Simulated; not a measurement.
# GaBHS+ (triplet): inputs that go wrong

2 inputs are run for GaBHS+ (triplet) as typed; the log has to tell whether the result can be used and what must change.

The runs use an electronic-structure code, Gaussian basis; the settings change from run to run.

28 further runs of the same task are left out: 3 for a known fault of the program, 8 that didn't finish, 17 set aside as unsound or not needed.

## Step 1: The geometry

The geometry is a PBE0/def2-TZVP stationary point (not a proven minimum) of the parent state, kept for this charge and spin. No spin-orbit coupling is included. The filled d shell of Ga may be among the frozen orbitals whatever the setting's name suggests; the logs give the count.

4 atoms, charge 1, spin multiplicity 3.

Atoms are counted from 1 here; the program's logs count them from 0.

Bond lengths: B1–Ga2 2.008 Å, B1–H4 1.186 Å, Ga2–S3 2.014 Å. Angles: Ga2–B1–H4 145.7°, B1–Ga2–S3 174.3°.

## Step 2: Attempt 1

in.yaml reads:

```yaml
crystal:
  periodic: [false, false, false]
  atoms:
    - {symbol: B, position_ang: [0.000003, -0.225787, 1.245205]}
    - {symbol: Ga, position_ang: [-0.000047, -0.052629, -0.755042]}
    - {symbol: S, position_ang: [-0.000012, -0.077517, -2.768972]}
    - {symbol: H, position_ang: [0.000056, 0.355934, 2.278809]}
basis:
  gaussian: {orbitals: STO-3G}
total_charge: 1
magnetization: {spin_polarized: false, initial_magnetization: 2}
correlation: {method: fic_mrcisd_q, electrons: valence, active_space: {window: {electrons: 4, orbitals: 3}, states: [{multiplicity: 3, weights: [0.5, 0.5, 1, 0.5]}], root: 2}}
accuracy: high
```

Run with:

```console
dft run in.yaml --threads 1 --pin off --events-out ev --progress --plain --max-ram 2393MiB
```

Standard output:

```text
Functional definition: HF
  name "HF"
  cite "Fock, Z. Phys. 61, 126 (1930) doi:10.1007/BF01340294"
  parent pbe
  exchange = exact_x
  correlation = 0
503 factors; integrals over basis functions are off by at most 5.6e-8 eV
mean field evaluation 1: about -63083.2435 eV, gradient 5.8e1 eV
mean field evaluation 2: about -63083.2706 eV, gradient 5.7e1 eV
mean field evaluation 4: about -63093.8464 eV, gradient 2.0e1 eV
mean field evaluation 8: about -63096.5213 eV, gradient 3.5e-1 eV
mean field evaluation 16: about -63096.5208 eV, gradient 3.0e-8 eV
mean field evaluation 32: about -63097.1280 eV, gradient 8.1e0 eV
mean field evaluation 64: about -63098.4641 eV, gradient 4.4e-2 eV
mean field evaluation 96: about -63097.8760 eV, gradient 2.6e-1 eV
mean field evaluation 128: about -63096.1712 eV, gradient 2.6e0 eV
mean field evaluation 160: about -63098.4476 eV, gradient 1.3e-1 eV
mean field evaluation 192: about -63098.4641 eV, gradient 3.4e-3 eV
mean field evaluation 224: about -63098.4641 eV, gradient 3.8e-2 eV
mean field evaluation 256: about -63096.3462 eV, gradient 2.1e0 eV
mean field evaluation 288: about -63096.5208 eV, gradient 1.3e-4 eV
mean field -63098.46410782 eV, -2318.8257862873 hartree, gradient 1.8e-8 eV, S^2 2.000000; 19 other end points of the search recorded, 0 dependent functions left out
reference -63098.46410782 eV, -2318.8257862873 hartree; 27, 25 occupied and 6, 8 virtual orbitals, 503 factors
Error: 4 states are sought, and the space of determinants holds 3 states of this symmetry and spin
```

It took 11 s on 1 thread of Arm Neoverse N1, shared host.

**Diagnosis.** The run stopped with an error. It says: «4 states are sought, and the space of determinants holds 3 states of this symmetry and spin». Cure: ask for fewer states or enlarge the space.

## Step 3: Attempt 2

in.yaml reads:

```yaml
crystal:
  periodic: [false, false, false]
  atoms:
    - {symbol: B, position_ang: [0.000003, -0.225787, 1.245205]}
    - {symbol: Ga, position_ang: [-0.000047, -0.052629, -0.755042]}
    - {symbol: S, position_ang: [-0.000012, -0.077517, -2.768972]}
    - {symbol: H, position_ang: [0.000056, 0.355934, 2.278809]}
basis:
  gaussian: {orbitals: cc-pVDZ}
total_charge: 1
magnetization: {spin_polarized: true, initial_magnetization: 2}
correlation: {method: ccsd, electrons: valence}
multiplicity: 3
output: {forces: true}
```

Launched as before.

Standard output:

```text
Error: YAML parse error: error: line 13 column 1: unknown field `multiplicity`, expected one of crystal, accuracy, basis, kpoints, hamiltonian, magnetization, projection, total_charge, correlation, batch, efield, external_charges, scf, relax, neb, saddle, md, ramp, phonons, dielectric, real_time, elastic, magnetic_configurations, gw, evaluate, workflow, output, checkpoint, execution
  --> <input>:13:1
   |
11 | magnetization: {spin_polarized: true, initial_magnetization: 2}
12 | correlation: {method: ccsd, electrons: valence}
13 | multiplicity: 3
   | ^ unknown field `multiplicity`, expected one of crystal, accuracy, basis, kpoints, hamiltonian, magnetization, projection, total_charge, correlation, batch, efield, external_charges, scf, relax, neb, saddle, md, ramp, phonons, dielectric, real_time, elastic, magnetic_configurations, gw, evaluate, workflow, output, checkpoint, execution
14 | output: {forces: true}
   |
```

It took 0.03 s on 1 thread of Arm Neoverse N1, shared host.

What is wrong: The run was refused. The input holds a key that the program doesn't read here. To mend it, remove it or spell it as the reference does.

## Step 4: How the runs ended

```csv
attempt,level,ended,cause,time
1,"MRCISD+Q(4,3)/STO-3G",stopped by an error,"4 states are sought, and the space of determinants holds 3 states of this symmetry and spin",11 s
2,CCSD on UHF/cc-pVDZ,refused,the input holds a key that the program doesn't read here,0.03 s
```

1 stopped by an error, 1 refused.
